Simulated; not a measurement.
# NbB2 (P6/mmm): exact exchange against the cheap answer

How far do hybrid functionals move NbB2 (P6/mmm) from its cheap description, and at what price?

Computed with an electronic-structure code (DFT at several levels, plane waves, PAW, unless a step's input says otherwise).

2 further runs of the same task are left out: 1 that didn't finish, 1 set aside as unsound or not needed. Runs told in other sessions of the task aren't counted.

## (1) The structure to begin with

The structure is hexagonal, space group P6/mmm (No. 191). The conventional cell has a = 3.074 Å, b = 3.074 Å, c = 3.346 Å, α = 90.00°, β = 90.00°, γ = 120.00°. Nb (site symmetry 6/mmm) has 12 B at 2.44 Å in its first shell of neighbours. B (site symmetry -6m2) is surrounded by 3 B at 1.77 Å and 6 Nb at 2.44 Å.

Structure file:

```cif
data_structure
_symmetry_space_group_name_H-M 'P6/mmm'
_symmetry_Int_Tables_number 191
_cell_length_a 3.0743
_cell_length_b 3.0743
_cell_length_c 3.3465
_cell_angle_alpha 90.000
_cell_angle_beta 90.000
_cell_angle_gamma 120.000
_cell_volume 27.39
loop_
_atom_site_label
_atom_site_type_symbol
_atom_site_symmetry_multiplicity
_atom_site_Wyckoff_symbol
_atom_site_fract_x
_atom_site_fract_y
_atom_site_fract_z
_atom_site_occupancy
Nb1 Nb 1 a 0.00000 0.00000 0.00000 1
B1 B 2 d 0.33333 0.66667 0.50000 1
```

At PBE, an earlier run found 5.11 GPa for this cell of 9.130 Å³/atom (8×8×8 mesh), metallic. The cell is compressed at this level.

The cell stays fixed from here on.

Levels to run, all on a 6×6×6 mesh: PBE; r²SCAN50; r²SCAN0 form (fraction 0.15); HSE06 form (screening 0.6 Å⁻¹). Hardware: 4 threads of AMD EPYC 7R43 (Zen 3), shared host.

## (2) PBE

Contents of input.yaml:

```yaml
crystal:
  lattice:
    - [3.0742534971, 0.0, 0.0]
    - [-1.5371267486, 2.6623816262, 0.0]
    - [0.0, 0.0, 3.346493432]
  atoms:
    - { symbol: Nb, position: [0.0, 0.0, 0.0] }
    - { symbol: B, position: [0.3333333333, 0.6666666667, 0.5] }
    - { symbol: B, position: [0.6666666667, 0.3333333333, 0.5] }
basis:
  ecutwfc: 420
  ecutrho_ratio: 4
kpoints:
  mp_grid: { grid: [6, 6, 6] }
hamiltonian:
  xc: pbe
scf:
  occupations: { method: gaussian, width: 0.05 }
output:
  forces: true
  stress: true
  eigenvalues: true
  populations: true
  write_density: true
  write_potential: true
  elf: true
  volumetric_format: npy
```

Run with:

```sh
$ dft run input.yaml --threads 4 --pin off --max-ram 8192MiB --backend cpu --events-out ev --progress --plain --runs-dir out
```

The log of the run, shortened:

```text
Warning: RAYON_NUM_THREADS=4 ignored (pool sized by the plan → 4); use --threads N
[...]
Pseudopotentials: kind: paw
Pseudopotential: Nb, paw, valence charge 13, recommended cutoff 420 eV (normal), Nb.paw
Pseudopotential: B, paw, valence charge 3, recommended cutoff 420 eV (normal), B.paw
Functional definition: PBE
[...]
Crystal: 3 atoms, lattice volume = 27.390 Å³
Basis set: ecut = 420 eV, 551 PW (Γ), exchange–correlation on 48×48×48 points (8 copies of the dense FFT grid, shifted against one another)
Bands: 14, of which v1, the nominal top of the filled ones, is band 10 counted from 1 (9 counted from 0)
Symmetry: 24 space group operations
Space group: P6/mmm (ITA 191), of the structure as read, at distance tolerance 3.0e-5 Å
[...]
--- Forces (eV/Å), atoms counted from 1 ---
  atom   1  Nb     0.00000000     0.00000000     0.00000000
  atom   2  B      0.00000000     0.00000000    -0.00000000
  atom   3  B     -0.00000000    -0.00000000     0.00000000
[...]
--- Stress (GPa, compression-positive) ---
        5.995598       0.000000      -0.000000
        0.000000       5.995598      -0.000000
       -0.000000      -0.000000       4.362839
  P = ⅓ Tr σ = 5.4513 GPa (54.513 kbar)
--- Band table (eV; the first three rows and the last of 28) ---
  k-point 0: bands = ["-37.0764", "-13.2703", "-12.7975", "-12.7975", "4.2891", "14.3325", "14.4356", "14.4356", "15.3223", "19.9573", "19.9573", "21.6620", "21.6620", "23.0972"]
[...]
--- Löwdin populations: 3 sites ---
  site symbol       q [e]
     0     Nb     12.3876
     1      B      3.2868
     2      B      3.2868
  spilling = 0.002045 (of n_electrons = 19.000000)
```

Wall time 2.7 s (4 threads of AMD EPYC 7R43 (Zen 3), shared host); peak memory 0.35 GiB.

Read off: volume 9.130 Å³/atom, pressure 5.45 GPa, a metal on this mesh.

Density in a lattice plane of the grid's cell (edges 3.07 and 3.07 Å, at 0.500 of the third edge), which holds B.

Ten even steps from '0' (0.20 e/Å³) to '9' (0.82 e/Å³):
```
000012346789987543210000
001123467899987542110000
011234678999986532111000
122346778888876543211111
234567875557876543222122
445787643257876544333333
567887532368987655444445
788997544689987766666666
899998667899988877777888
999988888999999988888999
888877777888999876689999
766666666778998644579988
554444455678986323578876
433333344567875234678754
222122234567875557876543
111111234567888887764322
000011123568999987643211
000001124578999876432110
000001234578998764321000
000011235678987653211000
```
Columns run along the first of these edges and rows up along the second, over one cell in 24 and 20 even steps from the bottom left corner. Atoms in the plane (fractional): B at (0.33, 0.67), B at (0.67, 0.33).

ELF in the same plane.

Ten even steps from '0' (0.01) to '9' (0.84):
```
222345678999998876543222
223456677888887765433222
334556666556666665443333
455665543223456665544334
566764210001246766554445
777753100001467777665566
888742000013678887666677
998742000136899987666788
998742112468999876556789
998753235789998753235789
998765567899986421124789
988766678999863100024789
877666678887631000024788
766556677776410000135777
554445566764210001246766
443344556665432234556655
333334456666665566665543
222233456778888877665432
222234567889999987654322
122234578999999987543222
```
Columns run along the first of these edges and rows up along the second, over one cell in 24 and 20 even steps from the bottom left corner. Atoms in the plane (fractional): B at (0.33, 0.67), B at (0.67, 0.33).

Both are smooth fields of the valence electrons: close to the nuclei they are not physical.

The highest ELF values outside the cores: 0.84 on the B–B line, 0.9 Å from B; 0.63 beside B, off the lines to its neighbours, 0.9 Å from B.

ELF in the plane through atom 1 (Nb) and two of its nearest B neighbours, 7.2 Å on a side, that atom in the middle and its first bond to the right.

Values, 10 rows by 13 columns:
```
0.21 0.24 0.22 0.23 0.35 0.52 0.62 0.65 0.29 0.34 0.53 0.21 0.53
0.63 0.19 0.74 0.70 0.49 0.34 0.59 0.28 0.62 0.32 0.21 0.29 0.55
0.61 0.18 0.75 0.67 0.52 0.37 0.56 0.22 0.76 0.64 0.47 0.30 0.19
0.56 0.45 0.25 0.21 0.24 0.23 0.22 0.30 0.49 0.59 0.68 0.40 0.23
0.68 0.69 0.23 0.64 0.24 0.69 0.65 0.68 0.21 0.62 0.28 0.57 0.40
0.40 0.57 0.28 0.62 0.21 0.68 0.65 0.69 0.24 0.64 0.23 0.69 0.68
0.23 0.40 0.68 0.59 0.49 0.30 0.22 0.23 0.24 0.21 0.25 0.45 0.56
0.19 0.30 0.47 0.64 0.76 0.22 0.56 0.37 0.52 0.67 0.75 0.18 0.61
0.55 0.29 0.21 0.32 0.62 0.28 0.59 0.34 0.49 0.70 0.74 0.19 0.63
0.53 0.21 0.53 0.34 0.29 0.65 0.62 0.52 0.35 0.23 0.22 0.24 0.21
```
Atoms in the plane (Å from the middle): B (2.4, 0.0), Nb (1.9, -2.4), B (-0.5, -2.4), B (0.5, 2.4), Nb (0.0, 0.0), B (-2.4, 0.0), Nb (-1.9, 2.4).

[end of part 1 of 4]
